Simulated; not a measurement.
# C₂H₄GeO: trial inputs and their diagnosis

3 inputs were typed for C₂H₄GeO. Each is run as it stands; the log then has to tell whether the result can be used.

Computed with an electronic-structure code, Gaussian basis. Level: the settings change from run to run.

### 1 The geometry

The geometry comes from an earlier relaxation with PBE0-D4 in a triple-zeta def2 set; it is a stationary point, not always the lowest conformer.

SMILES `OC#[C][GeH3]`, 8 atoms, charge 0, spin multiplicity 1.

Atoms are counted from 1 here; the program's logs count them from 0.

Bond lengths: O1–C2 1.299 Å, O1–H5 0.965 Å, C2–C3 1.207 Å, C3–Ge4 1.886 Å, Ge4–H6 1.535 Å, Ge4–H7 1.535 Å, Ge4–H8 1.535 Å. Angles: C2–O1–H5 110.4°, O1–C2–C3 176.6°, C2–C3–Ge4 179.8°, C3–Ge4–H6 108.9°, C3–Ge4–H7 109.5°, C3–Ge4–H8 109.6°, H6–Ge4–H7 109.6°, H6–Ge4–H8 109.6°, H7–Ge4–H8 109.6°.

### 2 Try 1

File in.yaml:

```yaml
crystal:
  periodic: [false, false, false]
  atoms:
    - {symbol: O, position_ang: [2.647305, 0.986365, 0.035575]}
    - {symbol: C, position_ang: [1.433284, 0.525603, 0.013771]}
    - {symbol: C, position_ang: [0.329128, 0.041784, -0.043053]}
    - {symbol: Ge, position_ang: [-1.398759, -0.710242, -0.126472]}
    - {symbol: H, position_ang: [2.679121, 1.827666, 0.506730]}
    - {symbol: H, position_ang: [-2.403695, 0.288255, 0.465607]}
    - {symbol: H, position_ang: [-1.761422, -1.001178, -1.589588]}
    - {symbol: H, position_ang: [-1.432762, -2.015353, 0.681628]}
basis:
  gaussian: {orbitals: cc-pVTZ-rifit}
hamiltonian: {xc: {name: B3LYP}}
scf: {lower_state_search: light}
output: {forces: true}
```

Command:

```console
> dft run in.yaml --threads 2 --pin off --events-out ev --progress --plain --max-ram 4352MiB
```

Output:

```text
Functional definition: B3LYP
  name "B3LYP"
  cite "Stephens, Devlin, Chabalowski & Frisch, J. Phys. Chem. 98, 11623 (1994) doi:10.1021/j100096a001"
  cite "Becke, Phys. Rev. A 38, 3098 (1988) doi:10.1103/PhysRevA.38.3098"
  cite "Lee, Yang & Parr, Phys. Rev. B 37, 785 (1988) doi:10.1103/PhysRevB.37.785"
  cite "Vosko, Wilk & Nusair, Can. J. Phys. 58, 1200 (1980) doi:10.1139/p80-159"
  parameter a0 = 0.2
  parameter ax = 0.72
  parameter ac = 0.81
  exchange = (1 - a0 - ax)*slater_x + ax*b88_x + a0*exact_x
  correlation = (1 - ac)*vwn_rpa_c + ac*lyp_c
1655 factors; their error is unknown
mean field evaluation 1: about -49420.4174 eV, gradient 4.5e1 eV
mean field evaluation 2: about -49412.8726 eV, gradient 6.8e1 eV
mean field evaluation 4: about -49424.5973 eV, gradient 3.4e0 eV
mean field evaluation 8: about -49424.7233 eV, gradient 5.8e-1 eV
mean field evaluation 16: about -49424.7234 eV, gradient 7.6e-5 eV
a density is far from that of the atoms, so the factors are made again for it
3336 factors; integrals over basis functions are off by at most 8.4e-4 eV
Error: with its mean field the run needs 4.85 GiB of memory, and 4.25 GiB are given
refused for memory
```

Wall time 41 s (2 threads of Arm Neoverse V2, shared host); peak memory 2.3 GiB.

**Diagnosis.** The program refused the input. The set cc-pVTZ-rifit is made for fitting, not for orbitals. The message speaks of memory, but more memory would only let a meaningless calculation run. Fix: name an orbital basis such as cc-pVTZ, and keep the fitting set for the fitting key.

### 3 Try 2

File in.yaml:

```yaml
crystal:
  periodic: [false, false, false]
  atoms:
    - {symbol: O, position_ang: [2.647305, 0.986365, 0.035575]}
    - {symbol: C, position_ang: [1.433284, 0.525603, 0.013771]}
    - {symbol: C, position_ang: [0.329128, 0.041784, -0.043053]}
    - {symbol: Ge, position_ang: [-1.398759, -0.710242, -0.126472]}
    - {symbol: H, position_ang: [2.679121, 1.827666, 0.506730]}
    - {symbol: H, position_ang: [-2.403695, 0.288255, 0.465607]}
    - {symbol: H, position_ang: [-1.761422, -1.001178, -1.589588]}
    - {symbol: H, position_ang: [-1.432762, -2.015353, 0.681628]}
basis:
  gaussian: {orbitals: 6-31G}
hamiltonian: {xc: {name: wB97M-V}, dispersion: d4}
```

The command is unchanged.

Output:

```text
Error: invalid value for `hamiltonian.dispersion`: no damping is tabulated for this functional; type it, or the functional that lends it
```

Run time: 0.05 s. Hardware: 2 threads of Arm Neoverse V2, shared host.

Diagnosis: The program refused the input. The dispersion term doesn't go with the functional. Fix: leave the dispersion key out, since this functional holds its own nonlocal correlation.

### 4 Try 3

File in.yaml:

```yaml
crystal:
  periodic: [false, false, false]
  atoms:
    - {symbol: O, position_ang: [2.647305, 0.986365, 0.035575]}
    - {symbol: C, position_ang: [1.433284, 0.525603, 0.013771]}
    - {symbol: C, position_ang: [0.329128, 0.041784, -0.043053]}
    - {symbol: Ge, position_ang: [-1.398759, -0.710242, -0.126472]}
    - {symbol: H, position_ang: [2.679121, 1.827666, 0.506730]}
    - {symbol: H, position_ang: [-1.461422, -0.701178, -1.589588]}
    - {symbol: H, position_ang: [-1.761422, -1.001178, -1.589588]}
    - {symbol: H, position_ang: [-1.432762, -2.015353, 0.681628]}
basis:
  gaussian: {orbitals: x2c-TZVPPall}
total_charge: 1
magnetization: {spin_polarized: true, initial_magnetization: 1}
hamiltonian: {xc: {name: revPBE0}, dispersion: d3bjatm}
output: {forces: true}
```

Same command.

Output, shortened:

```text
Functional definition: revPBE0
  name "revPBE0"
  cite "Zhang & Yang, Phys. Rev. Lett. 80, 890 (1998) doi:10.1103/PhysRevLett.80.890"
  cite "Adamo & Barone, J. Chem. Phys. 110, 6158 (1999) doi:10.1063/1.478522"
  cite "Perdew, Burke & Ernzerhof, Phys. Rev. Lett. 77, 3865 (1996) doi:10.1103/PhysRevLett.77.3865"
[...]
1169 factors; their error is unknown
[...]
mean field -61277.56253437 eV, -2251.9088877144 hartree, gradient 6.6e-5 eV, S^2 0.755913; 0 other end points of the search recorded, 0 dependent functions left out
[...]
reference -61277.56257010 eV, -2251.9088890276 hartree; 28, 27 occupied and 169, 170 virtual orbitals, 1169 factors
Total energy: -61277.85585905 eV, -2251.9196671975 hartree
Relativity: scalar
Atom 0 at     2.647305     0.986365     0.035575 Å, force    -1.531391    -0.704653    -0.041939 eV/Å
Atom 1 at     1.433284     0.525603     0.013771 Å, force     2.174153     1.033212    -0.003998 eV/Å
Atom 2 at     0.329128     0.041784    -0.043053 Å, force    -2.205745    -1.122635    -0.640404 eV/Å
Atom 3 at    -1.398759    -0.710242    -0.126472 Å, force     2.046561     1.953675     8.101427 eV/Å
Atom 4 at     2.679121     1.827666     0.506730 Å, force     0.156232     0.201669     0.099746 eV/Å
Atom 5 at    -1.461422    -0.701178    -1.589588 Å, force    28.948419    28.628691    -4.148274 eV/Å
Atom 6 at    -1.761422    -1.001178    -1.589588 Å, force   -29.354576   -29.668027    -2.688202 eV/Å
Atom 7 at    -1.432762    -2.015353     0.681628 Å, force    -0.233653    -0.321932    -0.678357 eV/Å
Dipole moment:    -0.386456     0.018886    -0.235287 e Å
```

Wall time 8.5 s (2 threads of Arm Neoverse V2, shared host); peak memory 0.55 GiB.

What is wrong: The run converged, but a converged run isn't a right one. One atom was put on top of another. The shortest distance is 0.42 Å (H6–H7), against 0.96 Å in the relaxed molecule. It also asks for charge 1 and multiplicity 2, another species or state than the molecule above. Its energy is no property of the relaxed molecule. To mend it, restore the atom's position, and set charge and spin to those of the species named.

### 5 How the tries ended

```csv
try,level,ended,cause,time
1,B3LYP/cc-pVTZ-rifit,refused,"the set cc-pVTZ-rifit is made for fitting, not for orbitals",41 s
2,wB97M-V/6-31G,refused,the dispersion term doesn't go with the functional,0.05 s
3,revPBE0/x2c-TZVPPall,converged,one atom was put on top of another,8.5 s
```

In words: 2 refused, 1 converged. The dangerous case is the input that converges on a wrong geometry, charge, spin, basis or grid: often only a look at the input shows it.
